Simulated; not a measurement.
# Sc3NiC4: one candidate structure, part 3 of 3

Aim: relax Sc3NiC4 from this start, structure listed in a database for this formula (Immm, No. 71), and see where it ends.

DFT PBEsol, scalar-relativistic, plane waves, PAW. Earlier steps stand in the parts before.

### Step 4. Relaxing cell and atoms

The input, input.yaml:

```yaml
crystal:
  lattice:
    - [-1.7097562375, 2.1614769258, 5.8766113383]
    - [1.7097562375, -2.1614769258, 5.8766113383]
    - [1.7097562375, 2.1614769258, -5.8766113383]
  atoms:
    - { symbol: Sc, position: [0.187784649, 0.687784649, 0.5] }
    - { symbol: Sc, position: [0.812215351, 0.312215351, 0.5] }
    - { symbol: Sc, position: [0.5, 0.5, 0.0] }
    - { symbol: Ni, position: [0.0, 0.0, 0.0] }
    - { symbol: C, position: [0.4552498267, 0.1232824064, 0.3319674203] }
    - { symbol: C, position: [0.5447501733, 0.8767175936, 0.6680325797] }
    - { symbol: C, position: [0.7913149861, 0.1232824064, 0.6680325797] }
    - { symbol: C, position: [0.2086850139, 0.8767175936, 0.3319674203] }
basis:
  ecutwfc: 420
kpoints:
  mp_grid: { grid: [14, 14, 14] }
hamiltonian:
  xc: pbesol
scf:
  occupations: { method: gaussian, width: 0.1 }
output:
  forces: true
  stress: true
  eigenvalues: true
relax:
  adjacent_minimum: "off"
  f_tol: 0.01
  max_steps: 80
  cell: { stress_tol: 0.05 }
```

Command:

```sh
> dft run input.yaml --threads 1 --pin off --max-ram 2560MiB --backend cpu --events-out ev --progress --plain --runs-dir out
```

The program printed:

```text
Warning: RAYON_NUM_THREADS=1 ignored (pool sized by the plan → 1); use --threads N
basis.fft_grid_basis auto: the FFT boxes are laid along the combinations [[1, 0, 1], [0, 1, 1], [0, 0, 1]] of the cell's own vectors, 4.323, 3.420 and 6.491 Å long. The dense box has 30×24×45 points. Along the cell's own vectors, as sized, it would have 45×45×45, 2.81 times as many. Of the 8 symmetry operations that the crystal satisfies within crystal.symmetry.tolerance (time reversal apart; of a slab, those that keep its plane) the dense box along the cell's own vectors carries 8, and the one as laid loses 6 of those. basis.fft_grid_basis: typed keeps the cell's own vectors: state it where this run's energies or levels are differenced outside the engine with another run's, or held beside a run that keeps those vectors.
Engine: dft, aarch64-unknown-linux-gnu
Pseudopotentials: kind: paw
Pseudopotential: Sc, paw, valence charge 11, recommended cutoff 420 eV (normal), Sc.paw
Pseudopotential: Ni, paw, valence charge 18, recommended cutoff 420 eV (normal), Ni.paw
Pseudopotential: C, paw, valence charge 4, recommended cutoff 420 eV (normal), C.paw
Functional definition: PBEsol
  exchange = pbesol_x
  correlation = pbesol_c
Crystal: 8 atoms, lattice volume = 86.870 Å³
Basis set: ecut = 420 eV, 1705 PW (Γ), FFT grids on a1+a3, a2+a3, a3, exchange–correlation on 60×48×90 points (8 copies of the dense FFT grid, shifted against one another)
Bands: 42, of which v1, the nominal top of the filled ones, is band 34 counted from 1 (33 counted from 0)
Symmetry: 8 space group operations
Space group: Immm (ITA 71), of the structure as read, at distance tolerance 4.4e-5 Å
k-points: 428 of 2744
Non-local potential: Sc, projectors of the file, l = 0: 3, l = 1: 2, l = 2: 3, l = 3: 1
Non-local potential: Ni, projectors of the file, l = 0: 3, l = 1: 2, l = 2: 3, l = 3: 1
Non-local potential: C, projectors of the file, l = 0: 2, l = 1: 2, l = 2: 1
PAW form: soft (Blöchl's): semilocal exchange-correlation on the pseudo side does not see the compensation charge
PAW frozen core: Sc, regenerated for the run's functional, and the local potential with it (the file was generated under x = pbe(κ = 0.804, μ = 0.2195149727645171), c = pbe(β = 0.06672455060314922))
PAW frozen core: Ni, regenerated for the run's functional, and the local potential with it (the file was generated under x = pbe(κ = 0.804, μ = 0.2195149727645171), c = pbe(β = 0.06672455060314922))
PAW frozen core: C, regenerated for the run's functional, and the local potential with it (the file was generated under x = pbe(κ = 0.804, μ = 0.2195149727645171), c = pbe(β = 0.06672455060314922))
PAW one-centre angular grid: Sc, 590 points (default); XC on 64 Gauss nodes
PAW one-centre angular grid: Ni, 590 points (default); XC on 64 Gauss nodes
PAW one-centre angular grid: C, 110 points (default); XC on 64 Gauss nodes
Initial density: superposition of atomic densities (neutral atoms: chi_scale 0, normalization atom), corrected by the library's trained network
Initial wavefunctions: pseudopotential atomic-orbital guess
Functional: x = pbesol(κ = 0.804, μ = 0.12345679012345678), c = pbesol(β = 0.046)
SCF iter   1: F=—  HF=-13130.002848 eV  |F-HF|=—  |Δ(HF+E_count)|=         —  Δρ=1.36e-2  dr2=1.24e-1  ethr=1.77e-3  ⟨swp⟩=4.4  Hψ=61842  notcnv=0
preconditioner: auto → Kerker (q_TF=auto, 2.613 Å⁻¹)  [metal: Δε(μ)=0.002 eV  Ē_g=14.984 eV  σ=0.100 eV  W_gap=0.01  n_scr=32 (ndim 8)  ℏωp=29.0 eV  f_vac=0.000  D(μ)=2.24/eV (n_scr^D=12)]
SCF iter   2: F=—  HF=-13129.980691 eV  |F-HF|=—  |Δ(HF+E_count)|=   2.22e-2  Δρ=4.23e-3  dr2=1.80e-2  ethr=1.86e-4  ⟨swp⟩=2.0  Hψ=26411  notcnv=0  defer=370
SCF iter   3: F=—  HF=-13129.976489 eV  |F-HF|=—  |Δ(HF+E_count)|=   4.20e-3  Δρ=1.18e-3  dr2=1.31e-3  ethr=2.68e-5  ⟨swp⟩=2.0  Hψ=23396  notcnv=0  defer=370
SCF iter   4: F=—  HF=-13129.976266 eV  |F-HF|=—  |Δ(HF+E_count)|=   2.22e-4  Δρ=3.36e-4  dr2=8.39e-5  ethr=1.96e-6  ⟨swp⟩=2.0  Hψ=23385  notcnv=0  defer=370
SCF iter   5: F=—  HF=-13129.976260 eV  |F-HF|=—  |Δ(HF+E_count)|=   6.42e-6  Δρ=7.32e-5  dr2=5.47e-6  ethr=1.25e-7  ⟨swp⟩=2.3  Hψ=22985  notcnv=0  defer=371
SCF iter   6: F=—  HF=-13129.976260 eV  |F-HF|=—  |Δ(HF+E_count)|=   6.85e-8  Δρ=1.68e-5  dr2=2.51e-7  ethr=8.16e-9  ⟨swp⟩=2.0  Hψ=22504  notcnv=0  defer=373
SCF iter   7: F=-13129.976260 eV  HF=-13129.976260 eV  |F-HF|=6.41e-8  |Δ(HF+E_count)|=   1.34e-8  Δρ=9.39e-6  dr2=7.45e-8  ethr=1.49e-10  ⟨swp⟩=9.0  Hψ=76614  notcnv=0
SCF 1 converged in 7 iterations: F = -13129.976260 eV  dr2 = 7.45e-8
relax step   1: F+E_penalty+E_count = -13129.97625985 eV  Δ(F+E_penalty+E_count) = +0.000e0 eV  max|allowed force component| = 4.780e-2 eV/Å  Δτ_max = 0.0000 Å  P = -0.052 GPa  Ω = 86.870 Å³  (7 SCF iters, dr2 threshold 1.00e-7 eV, accepted)
Crystal: 8 atoms, lattice volume = 86.780 Å³
Initial density: handed on by an earlier stage of this run
Initial wavefunctions: those handed on with the density
iter 1 solved again at ethr=1.05e-7 eV; its pass at ethr=3.10e-3 eV (dr2=7.01e-5 eV) is discarded
SCF iter   1: F=—  HF=-13129.976631 eV  |F-HF|=—  |Δ(HF+E_count)|=         —  Δρ=3.02e-4  dr2=6.63e-5  ethr=1.05e-7  ⟨swp⟩=2.3  Hψ=84455  notcnv=0
preconditioner: auto → Kerker (q_TF=auto, 2.613 Å⁻¹)  [metal: Δε(μ)=0.004 eV  Ē_g=15.013 eV  σ=0.100 eV  W_gap=0.02  n_scr=32 (ndim 8)  ℏωp=29.0 eV  f_vac=0.000  D(μ)=2.21/eV (n_scr^D=12)]
SCF iter   2: F=—  HF=-13129.976614 eV  |F-HF|=—  |Δ(HF+E_count)|=   1.74e-5  Δρ=1.29e-4  dr2=1.40e-5  ethr=9.90e-8  ⟨swp⟩=1.2  Hψ=18099  notcnv=0
SCF iter   3: F=—  HF=-13129.976611 eV  |F-HF|=—  |Δ(HF+E_count)|=   3.34e-6  Δρ=4.38e-5  dr2=1.83e-6  ethr=2.08e-8  ⟨swp⟩=2.1  Hψ=22157  notcnv=0
iter 4 did not close the SCF: its close was put off for the readings that it lacked (scf_convergence_deferred on its scf_iter line)
SCF iter   4: F=-13129.976610 eV  HF=-13129.976610 eV  |F-HF|=1.54e-7  |Δ(HF+E_count)|=   3.10e-7  Δρ=1.38e-5  dr2=2.33e-7  ethr=2.74e-9  ⟨swp⟩=2.0  Hψ=22067  notcnv=0
iter 5 did not close the SCF: its close was put off for the readings that it lacked (scf_convergence_deferred on its scf_iter line)
SCF iter   5: F=-13129.976610 eV  HF=-13129.976610 eV  |F-HF|=6.83e-9  |Δ(HF+E_count)|=   3.29e-8  Δρ=3.63e-6  dr2=1.37e-8  ethr=3.48e-10  ⟨swp⟩=2.0  Hψ=22552  notcnv=0
SCF iter   6: F=-13129.976610 eV  HF=-13129.976610 eV  |F-HF|=6.68e-10  |Δ(HF+E_count)|=   2.54e-9  Δρ=1.02e-6  dr2=1.24e-9  ethr=2.05e-11  ⟨swp⟩=2.0  Hψ=57202  notcnv=0
SCF 2 converged in 6 iterations: F = -13129.976610 eV  dr2 = 1.24e-9
relax step   2: F+E_penalty+E_count = -13129.97661029 eV  Δ(F+E_penalty+E_count) = -3.504e-4 eV  max|allowed force component| = 2.608e-2 eV/Å  Δτ_max = 0.0006 Å  P = +0.101 GPa  Ω = 86.780 Å³  energy of the carried Pulay correction = +1.350e-4 eV  (6 SCF iters, dr2 threshold 3.29e-7 eV, accepted)
Crystal: 8 atoms, lattice volume = 86.807 Å³
iter 1 solved again at ethr=3.60e-8 eV; its pass at ethr=3.10e-3 eV (dr2=2.41e-5 eV) is discarded
SCF iter   1: F=—  HF=-13129.976618 eV  |F-HF|=—  |Δ(HF+E_count)|=         —  Δρ=1.71e-4  dr2=2.49e-5  ethr=3.60e-8  ⟨swp⟩=2.0  Hψ=72692  notcnv=0
preconditioner: auto → Kerker (q_TF=auto, 2.613 Å⁻¹)  [metal: Δε(μ)=0.004 eV  Ē_g=15.010 eV  σ=0.100 eV  W_gap=0.02  n_scr=32 (ndim 8)  ℏωp=29.0 eV  f_vac=0.000  D(μ)=2.21/eV (n_scr^D=12)]
SCF iter   2: F=—  HF=-13129.976606 eV  |F-HF|=—  |Δ(HF+E_count)|=   1.23e-5  Δρ=8.39e-5  dr2=6.00e-6  ethr=3.60e-8  ⟨swp⟩=1.1  Hψ=18001  notcnv=0
SCF iter   3: F=—  HF=-13129.976604 eV  |F-HF|=—  |Δ(HF+E_count)|=   1.76e-6  Δρ=1.61e-5  dr2=1.91e-7  ethr=8.95e-9  ⟨swp⟩=2.0  Hψ=25356  notcnv=0
iter 4 did not close the SCF: its close was put off for the readings that it lacked (scf_convergence_deferred on its scf_iter line)
SCF iter   4: F=-13129.976604 eV  HF=-13129.976604 eV  |F-HF|=9.21e-9  |Δ(HF+E_count)|=   2.48e-8  Δρ=4.94e-6  dr2=1.57e-8  ethr=2.84e-10  ⟨swp⟩=2.0  Hψ=22124  notcnv=0
iter 5 did not close the SCF: its close was put off for the readings that it lacked (scf_convergence_deferred on its scf_iter line)
SCF iter   5: F=-13129.976604 eV  HF=-13129.976604 eV  |F-HF|=6.77e-10  |Δ(HF+E_count)|=   1.10e-9  Δρ=1.11e-6  dr2=1.65e-9  ethr=2.34e-11  ⟨swp⟩=2.0  Hψ=22688  notcnv=0
SCF iter   6: F=-13129.976604 eV  HF=-13129.976604 eV  |F-HF|=1.93e-10  |Δ(HF+E_count)|=  2.29e-10  Δρ=3.95e-7  dr2=2.42e-10  ethr=2.46e-12  ⟨swp⟩=2.0  Hψ=53036  notcnv=0
SCF 3 converged in 6 iterations: F = -13129.976604 eV  dr2 = 2.42e-10
relax step   3: F+E_penalty+E_count = -13129.97660388 eV  Δ(F+E_penalty+E_count) = +6.410e-6 eV  max|allowed force component| = 4.810e-3 eV/Å  Δτ_max = 0.0004 Å  P = +0.009 GPa  Ω = 86.807 Å³  energy of the carried Pulay correction = +9.425e-5 eV  (6 SCF iters, dr2 threshold 8.18e-8 eV, accepted)
Initial wavefunctions: pseudopotential atomic-orbital guess (no wavefunctions were taken with the density)
iter 1 solved again at ethr=1.58e-7 eV; its pass at ethr=3.10e-3 eV (dr2=1.06e-4 eV) is discarded
SCF iter   1: F=—  HF=-13129.976513 eV  |F-HF|=—  |Δ(HF+E_count)|=         —  Δρ=4.91e-6  dr2=2.83e-9  ethr=1.58e-7  ⟨swp⟩=3.5  Hψ=104385  notcnv=0
eigensolver tolerance schedule: the retry pair's looser diagonalisation over-reported the residual by 37534.35 of it (diagonalisation noise at an unbounded share of the residual, at the tolerance the schedule requests for it); recorded, not acted on — ethr = c·dr2/N_el stays at c = 1.0e-1
preconditioner: auto → Kerker (q_TF=auto, 2.613 Å⁻¹)  [metal: Δε(μ)=0.004 eV  Ē_g=15.011 eV  σ=0.100 eV  W_gap=0.02  n_scr=32 (ndim 8)  ℏωp=29.0 eV  f_vac=0.000  D(μ)=2.21/eV (n_scr^D=12)]
SCF iter   2: F=—  HF=-13129.976510 eV  |F-HF|=—  |Δ(HF+E_count)|=   2.55e-6  Δρ=2.72e-6  dr2=1.03e-9  ethr=4.22e-12  ⟨swp⟩=3.6  Hψ=47616  notcnv=0
SCF iter   3: F=—  HF=-13129.976510 eV  |F-HF|=—  |Δ(HF+E_count)|=   2.15e-9  Δρ=4.63e-7  dr2=9.73e-11  ethr=1.54e-12  ⟨swp⟩=2.0  Hψ=25473  notcnv=0
iter 4 did not close the SCF: its close was put off for the readings that it lacked (scf_convergence_deferred on its scf_iter line)
SCF iter   4: F=-13129.976510 eV  HF=-13129.976510 eV  |F-HF|=1.64e-11  |Δ(HF+E_count)|=  5.46e-12  Δρ=1.88e-7  dr2=2.55e-11  ethr=1.00e-12  ⟨swp⟩=1.0  Hψ=17976  notcnv=0
iter 5 did not close the SCF: its close was put off for the readings that it lacked (scf_convergence_deferred on its scf_iter line)
SCF iter   5: F=-13129.976510 eV  HF=-13129.976510 eV  |F-HF|=5.46e-12  |Δ(HF+E_count)|=  7.28e-12  Δρ=8.08e-8  dr2=5.45e-12  ethr=1.00e-12  ⟨swp⟩=1.0  Hψ=17976  notcnv=0
iter 6 did not close the SCF: its close was put off for the readings that it lacked (scf_convergence_deferred on its scf_iter line)
SCF iter   6: F=-13129.976510 eV  HF=-13129.976510 eV  |F-HF|=7.28e-12  |Δ(HF+E_count)|=  3.64e-12  Δρ=4.36e-8  dr2=1.88e-12  ethr=1.00e-12  ⟨swp⟩=1.0  Hψ=17976  notcnv=0
iter 7 did not close the SCF: its close was put off for the readings that it lacked (scf_convergence_deferred on its scf_iter line)
SCF iter   7: F=-13129.976510 eV  HF=-13129.976510 eV  |F-HF|=0.00e0  |Δ(HF+E_count)|=  1.82e-12  Δρ=1.12e-8  dr2=7.98e-14  ethr=1.00e-12  ⟨swp⟩=1.0  Hψ=17976  notcnv=0
SCF iter   8: F=-13129.976510 eV  HF=-13129.976510 eV  |F-HF|=0.00e0  |Δ(HF+E_count)|=  3.64e-12  Δρ=1.83e-9  dr2=2.93e-15  ethr=1.00e-12  ⟨swp⟩=2.0  Hψ=39969  notcnv=0
SCF 4 converged in 8 iterations: F = -13129.976510 eV  dr2 = 2.93e-15
relax step   4: F+E_penalty+E_count = -13129.97651038 eV  Δ(F+E_penalty+E_count) = +9.350e-5 eV  max|allowed force component| = 4.861e-3 eV/Å  Δτ_max = 0.0000 Å  P = +0.007 GPa  Ω = 86.807 Å³  stress off target by 1.97e-2 GPa  SCF on the basis re-selected at this cell (its energy is not comparable with the rows above)  (8 SCF iters)
basis re-selected at this cell: Δ(F+E_penalty+E_count) = +9.350e-5 eV, ΔP = -0.002 GPa vs the last step (what re-selecting the basis moved, of the pressure what is left beyond the Pulay correction that the steps carried, after the strain that the cell walked since its last selection, with what the two solves' SCF thresholds leave and, on support functions, any second-order correction that the steps lacked; it is no measure of the basis error at this ecutwfc). This SCF's stress stands 1.97e-2 GPa from its target on what of the cell is left free (relax.cell.stress_tol is 5.00e-2 GPa) and its largest allowed force component is 4.86e-3 eV/Å (relax.f_tol is 1.00e-2 eV/Å): within both
SCF converged after 8 iterations
Free energy (F): -13129.976510 eV
Harris-Foulkes:  -13129.976510 eV  (|F-HF|=0.00e0)
Internal energy: -13129.965477 eV  (E = F + TS)
E sigma→0 (E₀):  -13129.970994 eV
Entropy (-TS):   -0.011034 eV (-1.379 meV/atom)
Fermi energy:    13.688688 eV
--- Per-component energies (eV) ---
  E_band       = -628.261097
  E_kinetic    = 1432.226324
  E_local      = -7040.436916  (includes V_loc(G=0)·N_el)
  E_nonlocal   = 985.897366
  E_hartree    = 2812.431770
  E_xc         = -593.407603
  E_vxc        = -743.224558  (∫ρ·V_xc dr)
  E_paw        = -4765.943256  (= ΣΔE_a)
  E_vpaw       = -887.587392  (= ΣTr[D̂ρ^β])
  E_aug_tail   = 0.000535  (compensation charges beyond the density's cutoff)
  E_ewald      = -5961.402463
  E_core_change = 0.668766  (= ΣΔE_core)
  E_smearing   = -0.011034  (= −TS)
  E_closure    = 0.000000  (closes the sum)
  Σ components = -13129.976510   (vs F -13129.976510, Δ=0.00e0)
--- Forces (eV/Å), atoms counted from 1 ---
  atom   1  Sc    -0.00000000     0.00000000     0.00178833
  atom   2  Sc     0.00000000     0.00000000    -0.00178833
  atom   3  Sc    -0.00000000     0.00000000    -0.00000000
  atom   4  Ni     0.00000000     0.00000000     0.00000000
  atom   5  C      0.00000000    -0.00486135     0.00066584
  atom   6  C     -0.00000000     0.00486135    -0.00066584
  atom   7  C      0.00000000     0.00486135     0.00066584
  atom   8  C     -0.00000000    -0.00486135    -0.00066584
  max |Σ_I F_I| component: 2.17e-19 eV/Å
--- Stress (GPa, compression-positive) ---
        0.008069       0.000000       0.000000
        0.000000      -0.005354       0.000000
        0.000000       0.000000       0.019681
  P = ⅓ Tr σ = 0.0075 GPa (0.075 kbar)
--- Band table (eV; the first three rows and the last of 428) ---
  k-point 0: bands = ["-89.9384", "-50.6452", "-50.5400", "-50.2164", "-34.7863", "-34.7021", "-34.6010", "-13.7278", "-13.7138", "-13.6046", "-13.5679", "-13.4889", "-13.4851", "-13.3880", "-13.3652", "-13.2173", "-1.2460", "0.0787", "6.3242", "6.6615", "6.8764", "7.0240", "8.2872", "9.4661", "10.2926", "10.4227", "10.4579", "10.5820", "11.4611", "11.6205", "11.8228", "13.5550", "13.9142", "14.1894", "14.2508", "14.5520", "14.6621", "15.3702", "16.4820", "17.0764", "17.1536", "18.0676"]
  k-point 1: bands = ["-89.9384", "-50.6452", "-50.5400", "-50.2165", "-34.7834", "-34.7033", "-34.6003", "-13.7650", "-13.6666", "-13.6222", "-13.5707", "-13.4981", "-13.4733", "-13.3999", "-13.3669", "-13.2228", "-1.1821", "0.0758", "6.1814", "6.2539", "6.9939", "7.5088", "8.3600", "9.4155", "10.0857", "10.4004", "10.4387", "10.7018", "11.5299", "11.6394", "11.7551", "13.5009", "13.6826", "13.7451", "14.3661", "14.8867", "14.9359", "15.4658", "16.6288", "17.0968", "17.2633", "17.9620"]
  k-point 2: bands = ["-89.9384", "-50.6452", "-50.5399", "-50.2168", "-34.7753", "-34.7067", "-34.5985", "-13.7881", "-13.6577", "-13.6438", "-13.5482", "-13.5332", "-13.4466", "-13.4338", "-13.3735", "-13.2344", "-1.0051", "0.0621", "5.6472", "6.0992", "7.2343", "8.1511", "8.5178", "9.3051", "9.6163", "10.3503", "10.5665", "10.8291", "11.4422", "11.6041", "11.8469", "13.0109", "13.4310", "13.6628", "14.6420", "14.9542", "15.2380", "15.7527", "16.9651", "16.9928", "17.6898", "17.8266"]
  k-point 427: bands = ["-89.9384", "-50.6452", "-50.5400", "-50.2164", "-34.7800", "-34.7110", "-34.5984", "-13.7519", "-13.6786", "-13.5857", "-13.5476", "-13.4776", "-13.4471", "-13.4080", "-13.3944", "-13.2734", "-0.9323", "-0.2781", "6.1731", "6.3806", "6.8254", "7.9594", "7.9991", "9.2282", "10.1447", "10.3277", "10.6488", "10.7949", "11.8266", "11.8796", "11.9569", "12.5113", "13.3460", "13.3806", "14.5341", "15.9392", "15.9727", "16.0752", "16.1329", "16.4093", "16.6758", "17.3791"]
--- Relaxed structure (3 steps of the walk, 3 accepted, 1 SCFs on fresh bases) ---
  F+E_penalty+E_count = -13129.97651038 eV   max|allowed force component| = 4.861e-3 eV/Å   (the final SCF, on the basis selected at the relaxed cell)
  cell:  # Å, volume = 86.8071 Å³
    - [-1.7074773162317034, 2.1628186351344554, 5.876517759976629]
    - [1.7074773162317034, -2.1628186351344554, 5.876517759976629]
    - [1.7074773162317034, 2.1628186351344554, -5.876517759976629]
  atoms:
    - { symbol: Sc, position: [0.1877201403259315, 0.6877201403259315, 0.5] }
    - { symbol: Sc, position: [0.8122798596740687, 0.31227985967406857, 0.5000000000000001] }
    - { symbol: Sc, position: [0.5000000000000001, 0.5000000000000001, 1.3041473853301267e-19] }
    - { symbol: Ni, position: [4.1441742182632103e-22, -1.1530903079927312e-21, 1.5675077298192178e-21] }
    - { symbol: C, position: [0.4552066908520354, 0.12335016245673082, 0.3318565283953045] }
    - { symbol: C, position: [0.5447933091479646, 0.8766498375432693, 0.6681434716046954] }
    - { symbol: C, position: [0.791493634061426, 0.12335016245673085, 0.6681434716046953] }
    - { symbol: C, position: [0.2085063659385739, 0.8766498375432694, 0.33185652839530455] }
```

Run time: 6.1 min. Hardware: 1 thread of Arm Neoverse V1, shared host; peak memory 1.2 GiB.

Step by step:

| step | E - E(step 1) (eV/cell) | largest force component (eV/Å) | pressure (GPa) | volume (Å³) |
| --- | --- | --- | --- | --- |
| 1 | 0.0000 | 0.0478 | -0.05 | 86.87 |
| 2 | -0.0004 | 0.0261 | 0.10 | 86.78 |
| 3 | -0.0003 | 0.0048 | 0.01 | 86.81 |
| 4 | -0.0003 | 0.0049 | 0.01 | 86.81 |

Step 1 is the start. Step 4 repeats the geometry before it on a plane-wave basis chosen anew for that cell, so its energy need not be comparable with the rows above.

Lengths and angles in the start's conventional setting:

|  | before | after | change |
| --- | --- | --- | --- |
| a (Å) | 3.420 | 3.415 | -0.1 % |
| b (Å) | 4.323 | 4.326 | +0.1 % |
| c (Å) | 11.753 | 11.753 | 0.0 % |
| volume (Å³/atom) | 10.86 | 10.85 | -0.1 % |
| shortest distance (Å) | 1.453 | 1.455 | +0.1 % |
| space group (0.01 Å) | Immm | Immm | same |

The run keeps the 8 symmetry operations of the start, so it could not have lowered the symmetry.

### Step 5. Results

This closing draws on all 3 parts. Changes of volume or cell count from the first structure of part 1.

Formation energies count from the elements, computed with the same settings in runs not shown here.

```
                          quantity                                                                       value
               cell (conventional)  a = 3.415 Å, b = 4.326 Å, c = 11.753 Å, α = 90.00°, β = 90.00°, γ = 90.00°
                       space group                                                               Immm (No. 71)
                            volume                                                               10.85 Å³/atom
                   gap on the mesh                                                                none (metal)
formation energy from the elements                                                              -0.515 eV/atom
```

The space group stayed Immm, and from the first guess the volume went from 11.17 to 10.85 Å³/atom. With -0.52 eV/atom it lies under the elements, which doesn't yet make it stable against other compounds of them. A spin-polarised run here lost its starting moments, which speaks against magnetism, though one start doesn't rule it out.
